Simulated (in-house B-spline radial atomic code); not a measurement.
# Po⁷⁶⁺: excited configurations

How much energy does it take to promote electrons of Po⁷⁶⁺ to other shells? Each configuration is solved by itself and compared with the reference.

Program: in-house B-spline radial atomic code version 1. Level of theory: Dirac-Hartree-Fock, average of configuration, Fermi nucleus, basis-set limit. These are calculated values, not measurements, unless marked.

## Step 1: What is computed

- element: polonium (Z = 84)
- charge: +76
- electrons: 8
- configuration: [He] 2s2 2p4
- Hamiltonian: Dirac-Coulomb
- nucleus: Fermi, rms radius 5.563 fm

The outer shells:

[He] 2s2 2p4
```
[He] core
2s [↑↓]
2p [↑↓][↑ ][↑ ]
```

The boxes draw the filling by Hund's rule, which heavy ions in jj coupling don't follow; these runs average over all states of the configuration.

The run's settings:

```ini
Z = 84
electrons = 8.0
configuration = [He] 2s2 2p4
hamiltonian = dirac
method = hf
spin_polarised = False
nucleus = fermi
rms_radius = 5.5628
mass_number = 209
atomic_mass = 208.982430361
speed_of_light = 137.035999084
```

From the earlier run of the reference: total energy -13125.233662 hartree. Levels, eight at most:

```tsv
orbital	occupation	energy (eV)	<r> (bohr)
1s1/2	2	-102102.2	0.01550
2s1/2	2	-24567.2	0.06317
2p1/2	1.33333	-24106.2	0.05154
2p3/2	2.66667	-21510.0	0.06011
```

## Step 2: Run with [He] 2s1 2p4 6f1

Settings: those of step 1 with these lines changed.

```diff
@@ -2,3 +2,3 @@
 electrons = 8.0
-configuration = [He] 2s2 2p4
+configuration = [He] 2s1 2p4 6f1
 hamiltonian = dirac
```

From the run's result record (rounded, not every field):

```text
{
  "status": "converged",
  "scf [iteration, energy, orbital gradient]": [
    [1, -12290.097572, 15.9],
    [2, -12305.5840303, 0.232],
    [3, -12305.5880245, 0.114],
    [4, -12305.588986, 0.0558],
    [5, -12305.5892907, 0.00108],
    [6, -12305.5892908, 8.69e-07],
    [7, -12305.5892908, 6.22e-09]
  ],
  "energy [hartree]": {"total": -12305.5892908, "kinetic": 15128.0801391, "nuclear": -27868.4626125, "coulomb": 532.214032252, "exact_exchange": -97.4208496847},
  "breit [hartree]": {"gaunt": 16.3646, "retardation": -1.223095, "frequency_dependence": -0.358527},
  "qed [hartree]": {"self_energy": 20.23059, "uehling": -4.54795, "wichmann_kroll": 0.216431},
  "total_with_corrections [hartree]": -12274.8819388,
  "orbitals [hartree, bohr; first row names the columns]": [
    ["name", "occ", "eps", "<r>"],
    ["1s1/2", 2.0, -3769.2073, 0.015503],
    ["2s1/2", 1.0, -914.92469, 0.062916],
    ["2p1/2", 1.3333, -897.89007, 0.051302],
    ["2p3/2", 2.6667, -801.43575, 0.059828],
    ["6f5/2", 0.42857, -83.322478, 0.61379],
    ["6f7/2", 0.57143, -82.947178, 0.61713]
  ],
  "sum_r [bohr^k]": {"-1": 331.831, "1": 0.9375647, "2": 0.4514964},
  "energy_minus_base [hartree]": 819.644371,
  "energy_minus_base_with_corrections [hartree]": 817.16312
}
```

Wall time 0.39 s (1 thread, shared host).

energy_minus_base is the energy less that of the reference run.

## Step 3: Configuration [He] 2s1 2p4 5s1

Settings: those of step 2 with these lines changed.

```diff
@@ -2,3 +2,3 @@
 electrons = 8.0
-configuration = [He] 2s1 2p4 6f1
+configuration = [He] 2s1 2p4 5s1
 hamiltonian = dirac
```

Results of the run:

```text
{
  "status": "converged",
  "scf [iteration, energy, orbital gradient]": [
    [1, -12336.894039, 16.0],
    [2, -12352.3484133, 2.34],
    [3, -12352.3434801, 0.987],
    [4, -12352.3432378, 0.407],
    [5, -12352.344014, 0.0847],
    [6, -12352.3440623, 0.00873],
    [7, -12352.344065, 0.0139],
    [8, -12352.3440655, 0.000756],
    [9, -12352.3440655, 0.000276],
    [10, -12352.3440655, 4.42e-05],
    [11, -12352.3440655, 3.37e-06],
    [12, -12352.3440655, 7.07e-07]
  ],
  "energy [hartree]": {"total": -12352.3440655, "kinetic": 15194.3989975, "nuclear": -27987.5232321, "coulomb": 538.41427675, "exact_exchange": -97.6341076314},
  "breit [hartree]": {"gaunt": 16.43175, "retardation": -1.232116, "frequency_dependence": -0.3575928},
  "qed [hartree]": {"self_energy": 20.31415, "uehling": -4.566148, "wichmann_kroll": 0.2172571},
  "total_with_corrections [hartree]": -12321.5113441,
  "orbitals [hartree, bohr; first row names the columns]": [
    ["name", "occ", "eps", "<r>"],
    ["1s1/2", 2.0, -3768.1729, 0.015504],
    ["2s1/2", 1.0, -910.88561, 0.063826],
    ["2p1/2", 1.3333, -897.06572, 0.05131],
    ["2p3/2", 2.6667, -800.64914, 0.059837],
    ["5s1/2", 1.0, -133.18057, 0.44244]
  ],
  "sum_r [bohr^k]": {"-1": 333.2487, "1": 0.7652508, "2": 0.2421901},
  "energy_minus_base [hartree]": 772.889596,
  "energy_minus_base_with_corrections [hartree]": 770.533715
}
```

It took 0.4 s on 1 thread, shared host.

Radial density 4πr²n(r) and radial functions P(r) = rR(r):

```tsv
r (bohr)	4πr²n	2s1/2	2p3/2	5s1/2
0.00128	18.19	1.1053	0.0268	0.1887
0.00186	29.85	1.4018	0.0533	0.2384
0.00270	46.79	1.7267	0.1047	0.2918
0.00392	68.85	2.0357	0.2024	0.3402
0.00570	92.61	2.2371	0.3834	0.3658
0.00828	109.5	2.1729	0.7015	0.3385
0.0120	109.6	1.6375	1.2197	0.2203
0.0175	92.30	0.4240	1.9966	-0.0210
0.0254	77.26	-1.3859	2.9400	-0.3382
0.0369	80.94	-3.2488	3.7536	-0.5370
0.0536	78.97	-4.1125	3.8939	-0.2635
0.0780	44.64	-3.2710	2.9859	0.5984
0.113	11.40	-1.5158	1.4923	1.1128
0.165	0.6529	-0.3710	0.3862	-0.1054
0.239	1.688	-0.1160	0.0412	-1.2918
0.347	0.4305	0.0418	0.0012	0.6511
0.505	3.454	0.1208	0.0000	1.8543
0.733	0.2671	0.0336	0.0000	0.5154
1.07	0.0003751	0.0013	0.0000	0.0193
1.55	4.002e-09	0.0000	0.0000	0.0001
```

Clear maxima of the radial density (full grid of the record): 0.0100, 0.044, 0.24, 0.51 bohr.

X-ray form factor of the spherical density:

```tsv
sinθ/λ (1/Å)	f (electrons)
0	8.000
0.1	7.982
0.2	7.930
0.3	7.848
0.4	7.740
0.6	7.479
0.8	7.206
1	6.970
1.4	6.684
1.8	6.545
2.5	6.176
4	5.058
6	3.644
```

## Step 4: Run with [He] 2s1 2p4 6s1

Settings: those of step 3 with these lines changed.

```diff
@@ -2,3 +2,3 @@
 electrons = 8.0
-configuration = [He] 2s1 2p4 5s1
+configuration = [He] 2s1 2p4 6s1
 hamiltonian = dirac
```

Results of the run:

```text
{
  "status": "converged",
  "scf [iteration, energy, orbital gradient]": [
    [1, -12295.9359266, 16.0],
    [2, -12311.4035592, 1.97],
    [3, -12311.4036954, 0.854],
    [4, -12311.4040937, 0.363],
    [5, -12311.4045054, 0.0577],
    [6, -12311.40452, 0.00514],
    [7, -12311.4045208, 0.00594],
    [8, -12311.4045209, 0.000359],
    [9, -12311.4045209, 0.000118],
    [10, -12311.4045209, 1.56e-05],
    [11, -12311.4045209, 1.27e-06],
    [12, -12311.4045209, 2.61e-07]
  ],
  "energy [hartree]": {"total": -12311.4045209, "kinetic": 15144.6550357, "nuclear": -27890.4818249, "coulomb": 531.953232039, "exact_exchange": -97.5309636761},
  "breit [hartree]": {"gaunt": 16.40138, "retardation": -1.227934, "frequency_dependence": -0.3580506},
  "qed [hartree]": {"self_energy": 20.27815, "uehling": -4.558301, "wichmann_kroll": 0.2169007},
  "total_with_corrections [hartree]": -12280.627061,
  "orbitals [hartree, bohr; first row names the columns]": [
    ["name", "occ", "eps", "<r>"],
    ["1s1/2", 2.0, -3769.1625, 0.015504],
    ["2s1/2", 1.0, -913.56603, 0.063647],
    ["2p1/2", 1.3333, -897.96118, 0.051306],
    ["2p3/2", 2.6667, -801.52633, 0.059832],
    ["6s1/2", 1.0, -90.406087, 0.64731]
  ],
  "sum_r [bohr^k]": {"-1": 332.0933, "1": 0.9699268, "2": 0.4915647},
  "energy_minus_base [hartree]": 813.829141,
  "energy_minus_base_with_corrections [hartree]": 811.417998
}
```

Wall time 0.4 s (1 thread, shared host).

## Step 5: [He] 2s2 2p3 5p1

Settings: those of step 4 with these lines changed.

```diff
@@ -2,3 +2,3 @@
 electrons = 8.0
-configuration = [He] 2s1 2p4 6s1
+configuration = [He] 2s2 2p3 5p1
 hamiltonian = dirac
```

Results of the run:

```text
{
  "status": "converged",
  "scf [iteration, energy, orbital gradient]": [
    [1, -12413.5572891, 11.4],
    [2, -12428.0097533, 0.0763],
    [3, -12428.0109413, 0.0377],
    [4, -12428.0112321, 0.0186],
    [5, -12428.0113264, 0.000241],
    [6, -12428.0113264, 1.2e-06],
    [7, -12428.0113264, 1.41e-08]
  ],
  "energy [hartree]": {"total": -12428.0113264, "kinetic": 15438.4518792, "nuclear": -28299.6458164, "coulomb": 538.029095623, "exact_exchange": -104.846484763},
  "breit [hartree]": {"gaunt": 16.07725, "retardation": -1.095473, "frequency_dependence": -0.2553108},
  "qed [hartree]": {"self_energy": 21.54879, "uehling": -4.856999, "wichmann_kroll": 0.2304076},
  "total_with_corrections [hartree]": -12396.335429,
  "orbitals [hartree, bohr; first row names the columns]": [
    ["name", "occ", "eps", "<r>"],
    ["1s1/2", 2.0, -3769.8325, 0.015495],
    ["2s1/2", 2.0, -913.33404, 0.062931],
    ["2p1/2", 1.0, -898.71614, 0.05128],
    ["2p3/2", 2.0, -802.40722, 0.059776],
    ["5p1/2", 0.33333, -128.72321, 0.43431],
    ["5p3/2", 0.66667, -123.08595, 0.45498]
  ],
  "sum_r [bohr^k]": {"-1": 336.9688, "1": 0.7757733, "2": 0.2489054},
  "energy_minus_base [hartree]": 697.222336,
  "energy_minus_base_with_corrections [hartree]": 695.70963
}
```

Wall time 0.26 s (1 thread, shared host).

## Step 6: Configuration [He] 2s1 2p5

Settings: those of step 5 with these lines changed.

```diff
@@ -2,3 +2,3 @@
 electrons = 8.0
-configuration = [He] 2s2 2p3 5p1
+configuration = [He] 2s1 2p5
 hamiltonian = dirac
```

Results of the run:

```text
{
  "status": "converged",
  "scf [iteration, energy, orbital gradient]": [
    [1, -13027.3539534, 15.6],
    [2, -13042.9353458, 0.257],
    [3, -13042.9409827, 0.126],
    [4, -13042.9423299, 0.0614],
    [5, -13042.9427527, 0.00139],
    [6, -13042.9427529, 2.67e-06],
    [7, -13042.9427529, 8.12e-09]
  ],
  "energy [hartree]": {"total": -13042.9427529, "kinetic": 15976.1005285, "nuclear": -29554.5298731, "coulomb": 650.274919542, "exact_exchange": -114.788327881},
  "breit [hartree]": {"gaunt": 18.23121, "retardation": -1.480457, "frequency_dependence": -0.4463402},
  "qed [hartree]": {"self_energy": 20.37912, "uehling": -4.557005, "wichmann_kroll": 0.2170451},
  "total_with_corrections [hartree]": -13010.5736053,
  "orbitals [hartree, bohr; first row names the columns]": [
    ["name", "occ", "eps", "<r>"],
    ["1s1/2", 2.0, -3750.5092, 0.015513],
    ["2s1/2", 1.0, -903.63013, 0.06316],
    ["2p1/2", 1.6667, -884.23989, 0.051572],
    ["2p3/2", 3.3333, -788.72237, 0.060173]
  ],
  "sum_r [bohr^k]": {"-1": 351.9033, "1": 0.3807135, "2": 0.02560347},
  "energy_minus_base [hartree]": 82.290909,
  "energy_minus_base_with_corrections [hartree]": 81.4714537
}
```

It took 0.2 s on 1 thread, shared host.

## Step 7: Energies above the reference

| net move | configuration | energy above the reference (eV) | with Breit, QED, recoil (eV) | largest <r> (bohr) |
| --- | --- | --- | --- | --- |
| 2s → 2p | [He] 2s1 2p5 | 2239.25 | 2216.95 | 0.0632 |
| 2p → 5p | [He] 2s2 2p3 5p1 | 18972.4 | 18931.2 | 0.455 |
| 2s → 5s | [He] 2s1 2p4 5s1 | 21031.4 | 20967.3 | 0.442 |
| 2s → 6s | [He] 2s1 2p4 6s1 | 22145.4 | 22079.8 | 0.647 |
| 2s → 6f | [He] 2s1 2p4 6f1 | 22303.7 | 22236.1 | 0.617 |

Quantum defects of the promoted electron, δ = n − ζ/√(−2ε) with ζ = 77 and ε its orbital energy in hartree:

| promotion | δ |
| --- | --- |
| 2p → 5p | 0.129 |
| 2s → 5s | 0.282 |
| 2s → 6s | 0.274 |
| 2s → 6f | 0.028 |

**Reading.** The energies run from 2239.25 eV (2s → 2p) to 22303.7 eV (2s → 6f). Koopmans' estimate of the ionisation threshold is 21510.0 eV; 2 configurations exceed it by over 2 % and could autoionise. Of those tabulated, the defect is largest for 5s (0.28) and least for 6f (0.03). Two partly filled shells share a symmetry and can mix in the average, which may lower the energy, for: 2p → 5p; 2s → 5s; 2s → 6s. These are averages over configurations, without correlation, not spectroscopic levels.
